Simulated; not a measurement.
# HfMoC2 and its elements: a formation energy from the elements

Computed with an electronic-structure code, Python API.

Notebook, run cell by cell (the value of a cell's last expression is shown):

**Cell 1**
```python
from collections import Counter
import warnings

import dft as az
import numpy as np
```

**Cell 2**
```python
def compute(name, crystal):
    calc = (
        crystal.calculation()
        .functional("pbesol", dispersion="d3bj")
        .scf(tolerance=1e-07)
        .basis(320, xc_grid=3)
        .mixing("anderson", ndim=8, beta=0.6)
        .kpoints(spacing=0.26)
        .occupations("cold", width=0.1)
        .stress()
    )
    calc = calc.relax(force_tolerance=0.03, max_steps=40, cell=True)
    return calc.run(threads=1)


def counts(outcome):
    return Counter(site.symbol for site in outcome.lattice.sites)

def formation_energy(outcome, mu):
    n = counts(outcome)
    return (outcome.report["energy_sigma0_ev"] - sum(k * mu[element] for element, k in n.items())) / sum(n.values())
```

**Cell 3**
```python
def volume_per_atom(outcome):
    return abs(np.linalg.det(outcome.lattice.cell_ang)) / len(outcome.lattice.sites)
```

**Cell 4**
```python
warnings.simplefilter("ignore")
```

**Cell 5**
```python
phases = {}
hfmoc2 = (
    az.Lattice.from_parameters(3.191423, 3.191423, 4.485164, alpha=90, beta=90, gamma=90)
    .space_group(123, hermann_mauguin="P4/mmm")
    .atom("Hf", (0.0, 0.0, 0.0))
    .atom("Mo", (0.5, 0.5, 0.5))
    .atom("C", (0.0, 0.0, 0.5))
    .atom("C", (0.5, 0.5, 0.0))
)
phases["HfMoC2"] = hfmoc2
hf = (
    az.Lattice.from_parameters(3.1967, 3.1967, 5.0578, alpha=90.0, beta=90.0, gamma=120.0)
    .atom("Hf", (1 / 3, 2 / 3, 0.25))
    .atom("Hf", (2 / 3, 1 / 3, 0.75))
)
phases["Hf"] = hf
mo = (
    az.Lattice.bcc(3.14683)
    .space_group(229)
    .atom("Mo", (0.0, 0.0, 0.0))
    .primitive()
)
phases["Mo"] = mo
c = (
    az.Lattice.from_parameters(3.635, 3.635, 3.635, alpha=39.49, beta=39.49, gamma=39.49)
    .atom("C", (0.836, 0.836, 0.836))
    .atom("C", (0.164, 0.164, 0.164))
)
phases["C"] = c
```

**Cell 6**
```python
done = {name: compute(name, crystal) for name, crystal in phases.items()}
```

**Cell 7**
```python
references = {"Hf": "Hf", "Mo": "Mo", "C": "C"}
mu = {element: done[name].report["energy_sigma0_ev"] / len(done[name].lattice.sites) for element, name in references.items()}

target = done["HfMoC2"]
heat = formation_energy(target, mu)
for element, value in mu.items():
    print(f"mu({element}) = {value:.4f} eV from {references[element]}, {volume_per_atom(done[references[element]]):.2f} A^3/atom")
print(f"formation energy of HfMoC2: {heat:.4f} eV/atom = {96.4853 * heat:.1f} kJ/mol of atoms")
```
Output:
```text
mu(Hf) = -15598.5438 eV from Hf, 20.86 A^3/atom
mu(Mo) = -4898.1546 eV from Mo, 14.90 A^3/atom
mu(C) = -246.7308 eV from C, 8.63 A^3/atom
formation energy of HfMoC2: -0.4732 eV/atom = -45.7 kJ/mol of atoms
```

The formation energy is -0.473 eV an atom (-45.7 kJ per mole of atoms), so HfMoC2 lies below the reference phases.

Notes:
- The settings weren't tested for convergence.
- The cutoff lies under the one recommended for these potentials.
- The run is spin-unpolarised.
- Dispersion corrections can be off by several per cent in the lattices of metals, and by several GPa in the pressure at a fixed cell.
- For the metals among these phases the mesh is modest: differences between phases can be off by up to 40 meV an atom.
- The program warned that this SCF threshold is loose for forces or stresses.
- Spin-orbit coupling, which matters for elements this heavy, is left out.
- The cells come from databases of deposited and of computed structures, and not all need be stable phases.
- The compound is the structure given, not necessarily its lowest; energies are at zero temperature, with no correction for gases. A semilocal functional's error on such energies is often 0.05 to 0.1 eV an atom, and 0.1 to 0.3 eV against gases such as O2 or F2.
- The script silences warnings, which a real study should read.
- Hardware and time: 57 s on 1 thread of Arm Neoverse V1, on a shared host, peak memory 0.45 GiB.
